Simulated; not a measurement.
# SbNH4: single points with varied inputs, part 2 of 2

Gaussian basis; the settings change from run to run.

## (7) CAM-B3LYP/def2-mTZVPP

Options: charge +1, multiplicity 2, atoms shaken by 0.08 Å, finite nuclei.

in.yaml

```yaml
crystal:
  periodic: [false, false, false]
  atoms:
    - {symbol: N, position_ang: [-0.048278, -0.998476, 0.256680]}
    - {symbol: Sb, position_ang: [0.552844, 1.020810, 0.449840]}
    - {symbol: H, position_ang: [-0.723993, -1.258282, -0.417455]}
    - {symbol: H, position_ang: [0.793770, -1.742792, 0.327762]}
    - {symbol: H, position_ang: [0.426124, 1.324137, -1.333185]}
    - {symbol: H, position_ang: [-0.897928, 1.692862, 0.600122]}
basis:
  gaussian: {orbitals: def2-mTZVPP, nuclear_model: gaussian}
total_charge: 1
magnetization: {spin_polarized: true, initial_magnetization: 1}
hamiltonian: {xc: {name: CAM-B3LYP}}
output: {forces: true}
```

Started as:

```sh
$ dft run in.yaml --threads 2 --pin off --events-out ev --progress --plain --max-ram 4352MiB
```

What it wrote:

```text
Functional definition: CAM-B3LYP
  name "CAM-B3LYP"
  cite "Yanai, Tew & Handy, Chem. Phys. Lett. 393, 51 (2004) doi:10.1016/j.cplett.2004.06.011"
  cite "Iikura, Tsuneda, Yanai & Hirao, J. Chem. Phys. 115, 3540 (2001) doi:10.1063/1.1383587"
  cite "Becke, Phys. Rev. A 38, 3098 (1988) doi:10.1103/PhysRevA.38.3098"
  cite "Lee, Yang & Parr, Phys. Rev. B 37, 785 (1988) doi:10.1103/PhysRevB.37.785"
  cite "Vosko, Wilk & Nusair, Can. J. Phys. 58, 1200 (1980) doi:10.1139/p80-159"
  parameter alpha = 0.19
  parameter beta = 0.46
  parameter omega = 0.33/bohr
  parameter ac = 0.81
  # Exact exchange under (alpha + beta erf(omega r))/r, Becke's under what is left of 1/r.
  exchange = (1 - alpha - beta)*b88_x + beta*b88_x_sr(omega) + alpha*exact_x + beta*exact_x_lr(omega)
  correlation = (1 - ac)*vwn5_c + ac*lyp_c
819 factors; integrals over basis functions are off by at most 1.1e-3 eV
234 factors; integrals over basis functions are off by at most 1.4e-5 eV
mean field evaluation 1: about -8066.2506 eV, gradient 6.2e1 eV
mean field evaluation 2: about -8009.3336 eV, gradient 9.6e1 eV
mean field evaluation 4: about -8081.2790 eV, gradient 6.1e0 eV
mean field evaluation 8: about -8081.5642 eV, gradient 1.6e0 eV
mean field evaluation 16: about -8082.3412 eV, gradient 2.8e-1 eV
mean field -8082.34322659 eV, -297.0206351681 hartree, gradient 1.9e-5 eV, S^2 0.759145; 2 other end points of the search recorded, 0 dependent functions left out
the calculation of the forces begins
reference -8082.34333195 eV, -297.0206390401 hartree; 17, 16 occupied and 63, 64 virtual orbitals, 819 factors
Total energy: -8082.34333195 eV, -297.0206390401 hartree
Atom 0 at    -0.048278    -0.998476     0.256680 Å, force     3.533005    -1.591970     0.093475 eV/Å
Atom 1 at     0.552844     1.020810     0.449840 Å, force     2.240372     0.903963    -0.500238 eV/Å
Atom 2 at    -0.723993    -1.258282    -0.417455 Å, force    -1.366380    -0.864796    -0.801126 eV/Å
Atom 3 at     0.793770    -1.742792     0.327762 Å, force    -2.621629     1.783309     0.034534 eV/Å
Atom 4 at     0.426124     1.324137    -1.333185 Å, force    -0.028533    -0.596253     1.009593 eV/Å
Atom 5 at    -0.897928     1.692862     0.600122 Å, force    -1.756834     0.365746     0.163761 eV/Å
Dipole moment:    -0.220521    -0.851126    -0.240120 e Å
```

Run time: 3.3 s. Hardware: 2 threads of Intel Xeon Platinum 8488C, shared host.

Largest force 3.876 eV/Å, ⟨S²⟩ 0.759.

## (8) wB97M-V/def2-SVPD

Set apart from the defaults: charge +1, multiplicity 2, restricted open-shell orbitals.

in.yaml

```yaml
crystal:
  periodic: [false, false, false]
  atoms:
    - {symbol: N, position_ang: [-0.061587, -0.994719, 0.364027]}
    - {symbol: Sb, position_ang: [0.632717, 0.919303, 0.335397]}
    - {symbol: H, position_ang: [-0.745015, -1.194895, -0.354421]}
    - {symbol: H, position_ang: [0.695694, -1.659231, 0.270756]}
    - {symbol: H, position_ang: [0.422740, 1.273762, -1.338326]}
    - {symbol: H, position_ang: [-0.902349, 1.591880, 0.676466]}
basis:
  gaussian: {orbitals: def2-SVPD}
total_charge: 1
magnetization: {spin_polarized: false, initial_magnetization: 1}
hamiltonian: {xc: {name: wB97M-V}}
```

The command is unchanged.

What it wrote:

```text
Functional definition: wB97M-V
  name "wB97M-V"
  cite "Mardirossian & Head-Gordon, J. Chem. Phys. 144, 214110 (2016) doi:10.1063/1.4952647"
  cite "Becke, J. Chem. Phys. 107, 8554 (1997) doi:10.1063/1.475007"
  cite "Vydrov & Van Voorhis, J. Chem. Phys. 133, 244103 (2010) doi:10.1063/1.3521275"
  # Of w^i u^j: cxij and so on, Table III.
  parameter omega = 0.3/bohr
  parameter cx = 0.15
  parameter cx01 = 1.007
  parameter cx10 = 0.259
  parameter css00 = 0.443
  parameter css04 = -1.437
  parameter css10 = -4.535
  parameter css20 = -3.390
  parameter css43 = 4.278
  parameter cos00 = 1.000
  parameter cos10 = 1.358
  parameter cos20 = 2.924
  parameter cos21 = -8.812
  parameter cos60 = -1.390
  parameter cos61 = 9.142
  parameter b = 6.0
  parameter c = 0.01
  gx(w, u) = 1 - cx + cx01*u + cx10*w
  gss(w, u) = css00 + css04*u^4 + css10*w + css20*w^2 + css43*w^4*u^3
  gos(w, u) = cos00 + cos10*w + (cos20 + cos21*u)*w^2 + (cos60 + cos61*u)*w^6
  exchange = spin_sum(e_x_unif_sr(omega)*gx(b97_w, b97_u_x)) + cx*exact_x_sr(omega) + exact_x_lr(omega)
  correlation = spin_sum(e_c_pw_mod_same_spin*gss(b97_w, b97_u_same))
      + integral(e_c_pw_mod_opposite_spin*gos(b97_w_opposite, b97_u_opposite)) + vv10(b, c)
813 factors; their error is unknown
301 factors; integrals over basis functions are off by at most 6.3e-6 eV
mean field evaluation 1: about -8067.9933 eV, gradient 7.1e1 eV
mean field evaluation 2: about -8045.0034 eV, gradient 1.0e2 eV
mean field evaluation 4: about -8079.3573 eV, gradient 4.0e0 eV
mean field evaluation 8: about -8079.4180 eV, gradient 1.8e-1 eV
mean field evaluation 16: about -8079.4656 eV, gradient 5.1e-3 eV
mean field evaluation 32: about -8079.4656 eV, gradient 1.7e-5 eV
mean field evaluation 64: about -8079.3799 eV, gradient 1.3e-1 eV
mean field -8079.46557179 eV, -296.9148833049 hartree, gradient 1.7e-5 eV, S^2 0.750000; 4 other end points of the search recorded, 0 dependent functions left out
reference -8079.46561142 eV, -296.9148847611 hartree; 17, 16 occupied and 67, 68 virtual orbitals, 813 factors
Total energy: -8079.46561142 eV, -296.9148847611 hartree
```

Wall time 15 s (2 threads of Intel Xeon Platinum 8488C, shared host); peak memory 0.4 GiB.

## (9) BHLYP/def2-TZVPP

Set apart from the defaults: charge -1, multiplicity 2, the search for lower states set to off.

Changes to in.yaml since step 8:

```diff
@@ -10,5 +10,6 @@
 basis:
-  gaussian: {orbitals: def2-SVPD}
-total_charge: 1
-magnetization: {spin_polarized: false, initial_magnetization: 1}
-hamiltonian: {xc: {name: wB97M-V}}
+  gaussian: {orbitals: def2-TZVPP}
+total_charge: -1
+magnetization: {spin_polarized: true, initial_magnetization: 1}
+hamiltonian: {xc: {name: BHLYP}}
+scf: {lower_state_search: off}
```

Same command.

What it wrote:

```text
Functional definition: BHLYP
  name "BHLYP"
  cite "Becke, J. Chem. Phys. 98, 1372 (1993) doi:10.1063/1.464304"
  cite "Becke, Phys. Rev. A 38, 3098 (1988) doi:10.1103/PhysRevA.38.3098"
  cite "Lee, Yang & Parr, Phys. Rev. B 37, 785 (1988) doi:10.1103/PhysRevB.37.785"
  parameter a = 0.5
  exchange = (1 - a)*b88_x + a*exact_x
  correlation = lyp_c
these checks for a lower state are left out or cut short: stability, starts, cluster_reference, orbital_swaps, neighbouring_geometries, increment
875 factors; their error is unknown
mean field evaluation 1: about -8087.8474 eV, gradient 1.6e1 eV
mean field evaluation 2: about -8087.8729 eV, gradient 1.6e1 eV
mean field evaluation 4: about -8088.8992 eV, gradient 7.9e-1 eV
mean field evaluation 8: about -8088.9056 eV, gradient 6.0e-2 eV
mean field evaluation 16: about -8089.2591 eV, gradient 2.2e-3 eV
mean field -8089.25907454 eV, -297.2747878927 hartree, gradient 7.8e-6 eV, S^2 0.753978; 0 other end points of the search recorded, 0 dependent functions left out
reference -8089.25923744 eV, -297.2747938790 hartree; 18, 17 occupied and 119, 120 virtual orbitals, 875 factors
Total energy: -8089.25923744 eV, -297.2747938790 hartree
Checks for a lower state left out: stability, starts, cluster_reference, orbital_swaps, neighbouring_geometries, increment
```

It took 1.9 s on 2 threads of Intel Xeon Platinum 8488C, shared host.

⟨S²⟩ 0.754.

## (10) B3LYP/def2-mTZVPP

Set apart from the defaults: D3(BJ) with three-body dispersion.

Changes to in.yaml since step 9:

```diff
@@ -10,6 +10,3 @@
 basis:
-  gaussian: {orbitals: def2-TZVPP}
-total_charge: -1
-magnetization: {spin_polarized: true, initial_magnetization: 1}
-hamiltonian: {xc: {name: BHLYP}}
-scf: {lower_state_search: off}
+  gaussian: {orbitals: def2-mTZVPP}
+hamiltonian: {xc: {name: B3LYP}, dispersion: d3bjatm}
```

Same command.

What it wrote:

```text
Functional definition: B3LYP
  name "B3LYP"
  cite "Stephens, Devlin, Chabalowski & Frisch, J. Phys. Chem. 98, 11623 (1994) doi:10.1021/j100096a001"
  cite "Becke, Phys. Rev. A 38, 3098 (1988) doi:10.1103/PhysRevA.38.3098"
  cite "Lee, Yang & Parr, Phys. Rev. B 37, 785 (1988) doi:10.1103/PhysRevB.37.785"
  cite "Vosko, Wilk & Nusair, Can. J. Phys. 58, 1200 (1980) doi:10.1139/p80-159"
  parameter a0 = 0.2
  parameter ax = 0.72
  parameter ac = 0.81
  exchange = (1 - a0 - ax)*slater_x + ax*b88_x + a0*exact_x
  correlation = (1 - ac)*vwn_rpa_c + ac*lyp_c
783 factors; their error is unknown
mean field evaluation 1: about -8088.1779 eV, gradient 6.1e1 eV
mean field evaluation 2: about -8058.0240 eV, gradient 1.2e2 eV
mean field evaluation 4: about -8095.1344 eV, gradient 3.4e0 eV
mean field evaluation 8: about -8095.1759 eV, gradient 3.4e-2 eV
mean field evaluation 16: about -8095.3116 eV, gradient 2.4e-5 eV
mean field -8095.31158942 eV, -297.4972137121 hartree, gradient 2.5e-5 eV, S^2 0.000000; 0 other end points of the search recorded, 0 dependent functions left out
reference -8095.31181066 eV, -297.4972218422 hartree; 17, 17 occupied and 63, 63 virtual orbitals, 783 factors
Total energy: -8095.48715474 eV, -297.5036656183 hartree
```

It took 0.7 s on 2 threads of Intel Xeon Platinum 8488C, shared host.

## (11) The runs in one table

| level | charge | multiplicity | geometry | functions | energy (eV) | time |
| --- | --- | --- | --- | --- | --- | --- |
| B2GP-PLYP/def2-TZVPD | 0 | 1 | shaken | 129 | -8084.107 | 6 s |
| CCSD(T)/def2-mTZVPP | 0 | 1 | relaxed | 80 | -8066.373 | 2.8 s |
| revPBE0/def2-mTZVPP | 0 | 1 | shaken | 80 | -8089.928 | 1.4 s |
| SPW92/def2-mTZVPP | 1 | 2 | relaxed | 80 | -8060.336 | 1.4 s |
| LC-wPBE/def2-TZVPP | 0 | 1 | shaken | 137 | -8091.370 | 1.8 s |
| CAM-B3LYP/def2-mTZVPP | 1 | 2 | shaken | 80 | -8082.343 | 3.3 s |
| wB97M-V/def2-SVPD | 1 | 2 | relaxed | 84 | -8079.466 | 15 s |
| BHLYP/def2-TZVPP | -1 | 2 | relaxed | 137 | -8089.259 | 1.9 s |
| B3LYP/def2-mTZVPP | 0 | 1 | relaxed | 80 | -8095.487 | 0.7 s |

## (12) Results

The summary covers parts 1 to 2.

| quantity | value |
| --- | --- |
| runs | 9 |
| quickest | B3LYP/def2-mTZVPP, 0.7 s |
| slowest | wB97M-V/def2-SVPD, 15 s |
| spread of total energies, same state and geometry | 29.1 eV |

In words: wB97M-V/def2-SVPD took 21 times as long as B3LYP/def2-mTZVPP. The jobs differ in tasks and options as well as level. Total energies at one charge and spin differ by 29 eV between levels, so only differences within one level mean anything.
